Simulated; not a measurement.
# Ge: stress in a strained cell, part 2 of 2

Aim: deform Ge (zz strain of -1 %) and compute stress, forces and field gradients with LAPW, PAW and all-electron datasets made for the crystal.

DFT LDA; a database cell (COD). «Crystal datasets» are all-electron PAW datasets made for this crystal. The steps go on from the part before.

### 5 All-electron PAW on datasets made for the crystal

File input.yaml:

```yaml
crystal:
  lattice:
    - [0.0, 2.82877, 2.8004823]
    - [2.82877, 0.0, 2.8004823]
    - [2.82877, 2.82877, 0.0]
  atoms:
    - { symbol: Ge, position: [0.5, 0.5, 0.5] }
    - { symbol: Ge, position: [0.75, 0.75, 0.75] }
kpoints:
  mp_grid: { grid: [10, 10, 10] }
scf:
  occupations: { method: fermi_dirac, width: 0.05 }
hamiltonian:
  xc: lda
  pseudopotentials: { kind: all_electron, datasets: crystal }
output:
  forces: true
  stress: true
  eigenvalues: true
  efg: { contact_densities: true }
```

Started as:

```sh
$ dft run input.yaml --threads 1 --pin off --max-ram 3072MiB --backend cpu --events-out ev --progress --plain --runs-dir out
```

The log of the run:

```text
hamiltonian.pseudopotentials.datasets: crystal makes datasets for this crystal and solves the spheres of its atoms anew in each pass: cutoff 140.0 eV, the density's 840.0 eV; for an error of 0.50 meV an atom under PBE, 1.0 meV for the cell; an energy difference from a run of another recipe may be off by several times the error for the cell, under r2SCAN by more, where some 0.1 meV an atom stays at smaller errors; Ge in spheres of 1.217 Å, 4 of its electrons in bands, 10 on its site; only band paths and densities of states list, in semicore columns, the levels of the semicore shells that are solved separately: 3d of Ge
Engine: dft
Pseudopotentials: kind: all_electron
Pseudopotential: Ge, paw, valence charge 14, recommended cutoff 140 eV (normal), Koelling and Harmon's equation, gaussian nucleus
Functional definition: SPW92
  exchange = slater_x
  correlation = pw_c
Crystal: 2 atoms, lattice volume = 44.819 Å³
Basis set: ecut = 140 eV, 169 PW (Γ)
Bands: 8, of which v1, the nominal top of the filled ones, is band 4 counted from 1 (3 counted from 0)
Symmetry: 16 space group operations
Space group: I41/amd (ITA 141), of the structure as read, at distance tolerance 3.6e-5 Å
k-points: 102 of 1000
Non-local potential: Ge, projectors of the file, l = 0: 1, l = 1: 1
PAW form: soft (Blöchl's): semilocal exchange-correlation on the pseudo side does not see the compensation charge
PAW one-centre angular grid: Ge, 110 points (default); XC on its mesh's 1869 points in the sphere
Initial density: superposition of atomic densities (neutral atoms: chi_scale 0, normalization atom)
Initial wavefunctions: pseudopotential atomic-orbital guess
Functional: x = slater, c = lda
iter 1 solved again at ethr=7.62e-3 eV; its pass at ethr=1.00e-1 eV (dr2=6.10e-1 eV) is discarded
SCF iter   1: F=—  HF=-114074.511270 eV  |F-HF|=—  |Δ(HF+E_count)|=         —  Δρ=3.44e-2  dr2=5.31e-1  ethr=7.62e-3  ⟨swp⟩=3.0  Hψ=5793  notcnv=0
preconditioner: auto → none  [metal: Δε(μ)=0.083 eV  Ē_g=10.002 eV  σ=0.050 eV  W_gap=0.37  n_scr=8 (ndim 8)  ℏωp=15.7 eV  f_vac=0.000  D(μ)=0.03/eV (n_scr^D=0)  sad-step TF]
SCF iter   2: F=—  HF=-114074.390454 eV  |F-HF|=—  |Δ(HF+E_count)|=   1.21e-1  Δρ=2.05e-2  dr2=2.12e-1  ethr=6.63e-3  ⟨swp⟩=2.0  Hψ=1632  notcnv=0
iter 3 solved again at ethr=1.56e-5 eV; its pass at ethr=2.65e-3 eV (dr2=1.25e-3 eV) is discarded
SCF iter   3: F=—  HF=-114074.318279 eV  |F-HF|=—  |Δ(HF+E_count)|=   7.22e-2  Δρ=1.98e-3  dr2=1.37e-3  ethr=1.56e-5  ⟨swp⟩=3.0  Hψ=4306  notcnv=0
SCF iter   4: F=—  HF=-114074.318295 eV  |F-HF|=—  |Δ(HF+E_count)|=   1.63e-5  Δρ=4.84e-4  dr2=7.79e-5  ethr=1.56e-5  ⟨swp⟩=2.0  Hψ=1250  notcnv=0
SCF iter   5: F=—  HF=-114074.318325 eV  |F-HF|=—  |Δ(HF+E_count)|=   3.00e-5  Δρ=9.52e-5  dr2=3.72e-6  ethr=9.74e-7  ⟨swp⟩=2.0  Hψ=1997  notcnv=0
SCF iter   6: F=—  HF=-114074.318322 eV  |F-HF|=—  |Δ(HF+E_count)|=   3.94e-6  Δρ=1.37e-5  dr2=8.31e-8  ethr=4.65e-8  ⟨swp⟩=2.9  Hψ=1343  notcnv=0
SCF iter   7: F=-114074.318322 eV  HF=-114074.318322 eV  |F-HF|=9.02e-10  |Δ(HF+E_count)|=   2.64e-8  Δρ=2.45e-6  dr2=9.33e-10  ethr=1.04e-9  ⟨swp⟩=3.0  Hψ=1581  notcnv=0
SCF 1 converged in 7 iterations: F = -114074.318310 eV  dr2 = 9.33e-10
  Residual-converged pass: ⟨swp⟩=2.8  Hψ=1338  notcnv=0  max |occ|·‖R‖ = 5.2e-6 eV (tolerance 5.3e-6 eV)  dr2=1.14e-9  dr2_onsite=8.17e-9  max |Δocc| = 1.4e-9
SCF converged after 7 iterations
Free energy (F): -114074.318310 eV
Harris-Foulkes:  -114074.318310 eV  (|F-HF|=9.02e-10)
Internal energy: -114074.317605 eV  (E = F + TS)
E sigma→0 (E₀):  -114074.317957 eV
Entropy (-TS):   -0.000705 eV (-0.352 meV/atom)
Past the cutoff: the bands carry plane waves up to 1.75 times it, of which those up to 1.5 times it add -0.000885 eV an atom, each by itself; the spheres take 0.000203 eV an atom off the energy for waves past 1.75 times it
By the cutoff:   a pressure is off by up to 0.006 GPa (1.2 times the spheres' own share and the shells' term, over an atom's volume, and 0.004 GPa: a bound that held against runs at twice the plane waves)
Past the cutoffs: a stress includes 0.0034 GPa for waves and charges beyond them, in addition to the slope of what the spheres take
In the spheres:  the bands' charges fall short by 1.3e-6 e at most (sound up to 1e-3), those of shells solved beside the bands by 3.7e-7 e (sound up to 5e-4)
Fermi energy:    9.822535 eV
--- Per-component energies (eV) ---
  The terms above E_closure are by the made datasets' own strengths, without shells solved beside the bands.
--- Forces (eV/Å), atoms counted from 1 ---
  atom   1  Ge    -0.00000000     0.00000000     0.00000000
  atom   2  Ge    -0.00000000     0.00000000     0.00000000
  max |Σ_I F_I| component: 5.55e-17 eV/Å
--- Stress (GPa, compression-positive) ---
       -0.832533       0.000000       0.000000
        0.000000      -0.832533       0.000000
        0.000000       0.000000      -0.112028
  P = ⅓ Tr σ = -0.5924 GPa (-5.924 kbar)
  It holds what live shells' own plane waves past their cutoff add
--- PAW observables at the nuclei: V_zz in 10²¹ V/m², potentials from the cell's mean, atoms counted from 1 ---
  atom   1  Ge V_zz =    +0.059333   η = 0.0000   by run symmetry: allowed
            electrostatic potential = -4318.094443 V   contact ρ = 209278.336007 e/Å³
  atom   2  Ge V_zz =    +0.059333   η = 0.0000   by run symmetry: allowed
            electrostatic potential = -4318.094443 V   contact ρ = 209278.336007 e/Å³
--- Band table (eV; the first three rows and the last of 102) ---
  k-point 0: bands = ["-3.0692", "9.7280", "9.8016", "9.8016", "9.8787", "12.3281"]
  k-point 1: bands = ["-2.9461", "7.9028", "9.5661", "9.6211", "10.7717", "12.6535"]
  k-point 2: bands = ["-2.5838", "5.9562", "9.1147", "9.1801", "10.5859", "13.2326"]
  k-point 101: bands = ["0.8795", "0.8795", "6.6729", "6.6729", "10.4253", "10.4253"]
```

Run time: 5.2 s. Hardware: 1 thread of Arm Neoverse V2, shared host; peak memory 0.37 GiB.

In short: pressure -0.59 GPa; Vzz Ge1 0.06 (η = 0.00) (10²¹ V/m²).

### 6 Stress and forces compared

Stress (GPa, compression positive):

| method | xx | yy | zz | yz | xz | xy |
| --- | --- | --- | --- | --- | --- | --- |
| LAPW | -0.83 | -0.83 | -0.11 | 0.00 | 0.00 | 0.00 |
| PAW | -0.85 | -0.85 | -0.13 | 0.00 | 0.00 | 0.00 |
| crystal datasets | -0.83 | -0.83 | -0.11 | 0.00 | 0.00 | 0.00 |

```
          method  pressure (GPa)  gap on the k mesh (eV)  Vzz Ge1 (10²¹ V/m²)  SCF cycles, all passes
            LAPW           -0.59                    0.08                    –                       8
             PAW           -0.61                       –                 0.07                       8
crystal datasets           -0.59                       –                 0.06                       7
```

### 7 Results

What follows sums up all 2 parts.

| quantity | value |
| --- | --- |
| pressure | LAPW -0.59, PAW -0.61, crystal datasets -0.59 GPa |
| largest shear or deviatoric stress (LAPW) | 0.48 GPa |

What this shows: The largest part of the stress beyond the pressure is 0.48 GPa in size, in the zz component; the atoms are carried along and not relaxed. No run of the undeformed cell stands beside it, so the pressure holds what the given cell had before the change. PAW: stress within 0.02 GPa of LAPW. Crystal datasets: stress within 0.01 GPa of LAPW.
